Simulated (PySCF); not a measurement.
**CH6F2Si2 (SMILES C[SiH](F)[SiH2]F): wB97X/def2-SVP**

What is the energy change on altering one bond length of CH6F2Si2 at wB97X/def2-SVP? The job is set up through a Python script.

The calculation is run with PySCF 2.14.0.

2 further runs of the same task are left out: 2 set aside as unsound or not needed.

### 1 The molecule

CH6F2Si2 has 11 atoms, charge 0, and is taken as a singlet. As SMILES, `C[SiH](F)[SiH2]F`. The shape is that of a PBE0-D4/def2-TZVP optimisation. This is one conformer, not always the lowest.

Bond lengths: C1–Si2 1.858 Å, Si2–F3 1.611 Å, Si2–Si4 2.356 Å, Si4–F5 1.611 Å, C1–H6 1.092 Å, C1–H7 1.093 Å, C1–H8 1.094 Å, Si2–H9 1.488 Å, Si4–H10 1.486 Å, Si4–H11 1.488 Å. Some angles: C1–Si2–F3 109.4°, C1–Si2–Si4 112.1°, F3–Si2–Si4 106.9°, Si2–Si4–F5 107.7°, C1–Si2–H9 110.5°, F3–Si2–H9 107.1°, Si4–Si2–H9 110.7°, Si2–C1–H6 111.3°, Si2–C1–H7 110.9°, Si2–C1–H8 109.7°.

### 2 A single-point energy at wB97X/def2-SVP

input.xyz reads:

```xyz
11

C     -1.172300    -0.839300     0.962300
Si     0.466800     0.003600     0.729000
F      1.654500    -1.044300     1.022200
Si     0.760000     0.771600    -1.478500
F     -0.457100     1.771400    -1.814600
H     -1.281100    -1.689700     0.285600
H     -1.285000    -1.195600     1.988900
H     -1.982400    -0.134000     0.754700
H      0.620900     1.121300     1.699400
H      2.029400     1.521500    -1.666500
H      0.711500    -0.343500    -2.462100
```

job.py reads:

```python
from pyscf import gto, dft

mol = gto.M(
    atom='input.xyz',
    spin=0,
    basis='def2-svp',
    verbose=4,
    max_memory=1860,
)

myscf = dft.RKS(mol, xc='wb97x')
myscf.conv_tol = 1e-10
myscf.grids.level = 5
myscf.kernel()
if not myscf.converged:
    myscf = myscf.newton().run(myscf.mo_coeff, myscf.mo_occ)

etot = myscf.e_tot
print(f'total energy: {etot:.8f} hartree')
```

On the command line:

```console
$ OMP_NUM_THREADS=1 python job.py
```

The log of the run:

```text
PySCF version 2.14.0

[INPUT] num. atoms = 11
[INPUT] num. electrons = 58
[INPUT] charge = 0
[INPUT] spin (= nelec alpha-beta = 2S) = 0
[INPUT] symmetry False subgroup None
[INPUT] Mole.unit = angstrom
[INPUT] Symbol           X                Y                Z      unit          X                Y                Z       unit  Magmom
[INPUT]  1 C     -1.172300000000  -0.839300000000   0.962300000000 AA   -2.215325935828  -1.586047136347   1.818483449669 Bohr   0.0
[INPUT]  2 Si     0.466800000000   0.003600000000   0.729000000000 AA    0.882124154947   0.006803014048   1.377610344808 Bohr   0.0
[INPUT]  3 F      1.654500000000  -1.044300000000   1.022200000000 AA    3.126551873093  -1.973440991883   1.931678044530 Bohr   0.0
[INPUT]  4 Si     0.760000000000   0.771600000000  -1.478500000000 AA    1.436191854669   1.458112677714  -2.793960075169 Bohr   0.0
[INPUT]  5 F     -0.457100000000   1.771400000000  -1.814600000000 AA   -0.863793811539   3.347460857055  -3.429097025636 Bohr   0.0
[INPUT]  6 H     -1.281100000000  -1.689700000000   0.285600000000 AA   -2.420928138180  -3.193070232678   0.539705781176 Bohr   0.0
[INPUT]  7 H     -1.285000000000  -1.195600000000   1.988900000000 AA   -2.428298070066  -2.259356554530   3.758476289147 Bohr   0.0
[INPUT]  8 H     -1.982400000000  -0.134000000000   0.754700000000 AA   -3.746193069338  -0.253223300692   1.426176306209 Bohr   0.0
[INPUT]  9 H      0.620900000000   1.121300000000   1.699400000000 AA    1.173330950742   2.118949903475   3.211400576086 Bohr   0.0
[INPUT] 10 H      2.029400000000   1.521500000000  -1.666500000000 AA    3.835010197192   2.875218298526  -3.149228586588 Bohr   0.0
[INPUT] 11 H      0.711500000000  -0.343500000000  -2.462100000000 AA    1.344540137628  -0.649120923788  -4.652694691292 Bohr   0.0

nuclear repulsion = 299.558838968473
number of shells = 52
number of NR pGTOs = 186
number of NR cGTOs = 108
basis = def2-svp
ecp = {}

******** <class 'pyscf.dft.rks.RKS'> ********
method = RKS
initial guess = minao
damping factor = 0
level_shift factor = 0
DIIS = <class 'pyscf.scf.diis.CDIIS'>
diis_start_cycle = 1
diis_space = 8
diis_damp = 0
SCF conv_tol = 1e-10
SCF conv_tol_grad = None
SCF max_cycles = 50
direct_scf = True
direct_scf_tol = 1e-13
XC library pyscf.dft.libxc version 7.0.0
    S. Lehtola, C. Steigemann, M. J.T. Oliveira, and M. A.L. Marques.,  SoftwareX 7, 1–5 (2018)
XC functionals = wb97x
radial grids:
    Treutler-Ahlrichs [JCP 102, 346 (1995); DOI:10.1063/1.469408] (M4) radial grids

becke partition: Becke, JCP 88, 2547 (1988); DOI:10.1063/1.454033
pruning grids: <function nwchem_prune>
grids dens level: 5
symmetrized grids: False
atomic radii adjust function: <function treutler_atomic_radii_adjust>
small_rho_cutoff = 0
Set gradient conv threshold to 1e-05
Initial guess from minao.
tot grids = 359080
init E= -820.096799578388
  HOMO = -0.298186879739108  LUMO = -0.0324648588360499  gap/eV = 7.23066
cycle= 1 E= -819.951847173007  delta_E= 0.145  |g|= 0.772  |ddm|= 3.01
  HOMO = -0.359852830814734  LUMO = 0.0322296800352415  gap/eV = 10.66911
cycle= 2 E= -819.949216587126  delta_E= 0.00263  |g|= 0.864  |ddm|= 1.27
  HOMO = -0.38600333669542  LUMO = 0.0468827735251289  gap/eV = 11.77943
cycle= 3 E= -820.065510256783  delta_E= -0.116  |g|= 0.0391  |ddm|= 0.619
  HOMO = -0.378314463052028  LUMO = 0.0558816035564065  gap/eV = 11.81508
cycle= 4 E= -820.065963045523  delta_E= -0.000453  |g|= 0.0153  |ddm|= 0.0623
  HOMO = -0.379810019513137  LUMO = 0.0549995711485161  gap/eV = 11.83177
cycle= 5 E= -820.066032552104  delta_E= -6.95e-05  |g|= 0.00419  |ddm|= 0.0221
  HOMO = -0.380457465383115  LUMO = 0.0545677895976597  gap/eV = 11.83764
cycle= 6 E= -820.066037516518  delta_E= -4.96e-06  |g|= 0.000674  |ddm|= 0.00501
  HOMO = -0.380433447217885  LUMO = 0.0545913630454256  gap/eV = 11.83763
cycle= 7 E= -820.066037714046  delta_E= -1.98e-07  |g|= 0.00027  |ddm|= 0.00151
  HOMO = -0.380458599312496  LUMO = 0.0545757189089757  gap/eV = 11.83789
cycle= 8 E= -820.066037730044  delta_E= -1.6e-08  |g|= 0.00012  |ddm|= 0.000362
  HOMO = -0.380468213542099  LUMO = 0.054570364592966  gap/eV = 11.83800
cycle= 9 E= -820.066037733121  delta_E= -3.08e-09  |g|= 1.67e-05  |ddm|= 0.000149
  HOMO = -0.380465740182916  LUMO = 0.0545724321040439  gap/eV = 11.83799
cycle= 10 E= -820.066037733269  delta_E= -1.48e-10  |g|= 3.73e-06  |ddm|= 4.31e-05
  HOMO = -0.380465704202279  LUMO = 0.0545723668091598  gap/eV = 11.83799
cycle= 11 E= -820.066037733275  delta_E= -6.37e-12  |g|= 9.27e-07  |ddm|= 1.48e-05
  HOMO = -0.380465751297984  LUMO = 0.0545722920680163  gap/eV = 11.83799
Extra cycle  E= -820.066037733277  delta_E= -1.36e-12  |g|= 5.91e-07  |ddm|= 2.4e-06
converged SCF energy = -820.066037733277
total energy: -820.06603773 hartree
```

Run time: 51 s. Hardware: 1 thread of Intel Xeon Platinum 8259CL at 2.50GHz (Skylake/Cascade Lake), shared host; peak memory 0.59 GiB.

### 3 The distorted shape

calc.py reads:

```python
from pyscf import gto, dft

mol = gto.Mole()
mol.atom = [
    ('C', (-2.187795, -1.439205, 1.112696)),
    ('Si', (-0.548695, -0.596305, 0.879396)),
    ('F', (0.639005, -1.644205, 1.172596)),
    ('Si', (-0.255495, 0.171695, -1.328104)),
    ('F', (-1.472595, 1.171495, -1.664204)),
    ('H', (-2.296595, -2.289605, 0.435996)),
    ('H', (-2.300495, -1.795505, 2.139296)),
    ('H', (-2.997895, -0.733905, 0.905096)),
    ('H', (-0.394595, 0.521395, 1.849796)),
    ('H', (2.029400, 1.521500, -1.666500)),
    ('H', (-0.303995, -0.943405, -2.311704)),
]
mol.max_memory = 1860
mol.basis = 'def2-svp'
mol.spin = 0
mol.verbose = 3
mol.build()

myscf = dft.RKS(mol)
myscf.xc = 'wb97x'
myscf.conv_tol = 1e-10
myscf.grids.level = 5
myscf.kernel()
if not myscf.converged:
    myscf = myscf.newton().run(myscf.mo_coeff, myscf.mo_occ)

energy = myscf.e_tot
print(f'total energy: {energy:.8f} hartree')
```

On the command line:

```console
$ OMP_NUM_THREADS=1 python calc.py
```

The log of the run:

```text
converged SCF energy = -819.93802192646
total energy: -819.93802193 hartree
```

Run time: 51 s. Hardware: 1 thread of Intel Xeon Platinum 8259CL at 2.50GHz (Skylake/Cascade Lake), shared host; peak memory 0.59 GiB.

### 4 Outcome

At wB97X/def2-SVP:

| quantity | value |
| --- | --- |
| first shape: total energy | -820.06604 Eh |
| first shape: dipole moment | 0.93 D |
| first shape: HOMO energy | -10.35 eV |
| first shape: LUMO energy | 1.48 eV |
| first shape: HOMO–LUMO gap | 11.84 eV |
| distorted shape: total energy | -819.93802 Eh |
| distorted shape: dipole moment | 3.32 D |
| distorted shape: HOMO energy | -9.13 eV |
| distorted shape: LUMO energy | -0.76 eV |
| distorted shape: HOMO–LUMO gap | 8.36 eV |
| energy change with the Si4–H10 bond stretched from 1.486 to 2.675 Å | 3.483 eV |

In words: With the Si4–H10 bond stretched from 1.486 to 2.675 Å the energy rises by 3.48 eV (336 kJ/mol). The first shape isn't relaxed at this level, so the change isn't measured from a minimum. A restricted reference can't describe the breaking bond well at this length.
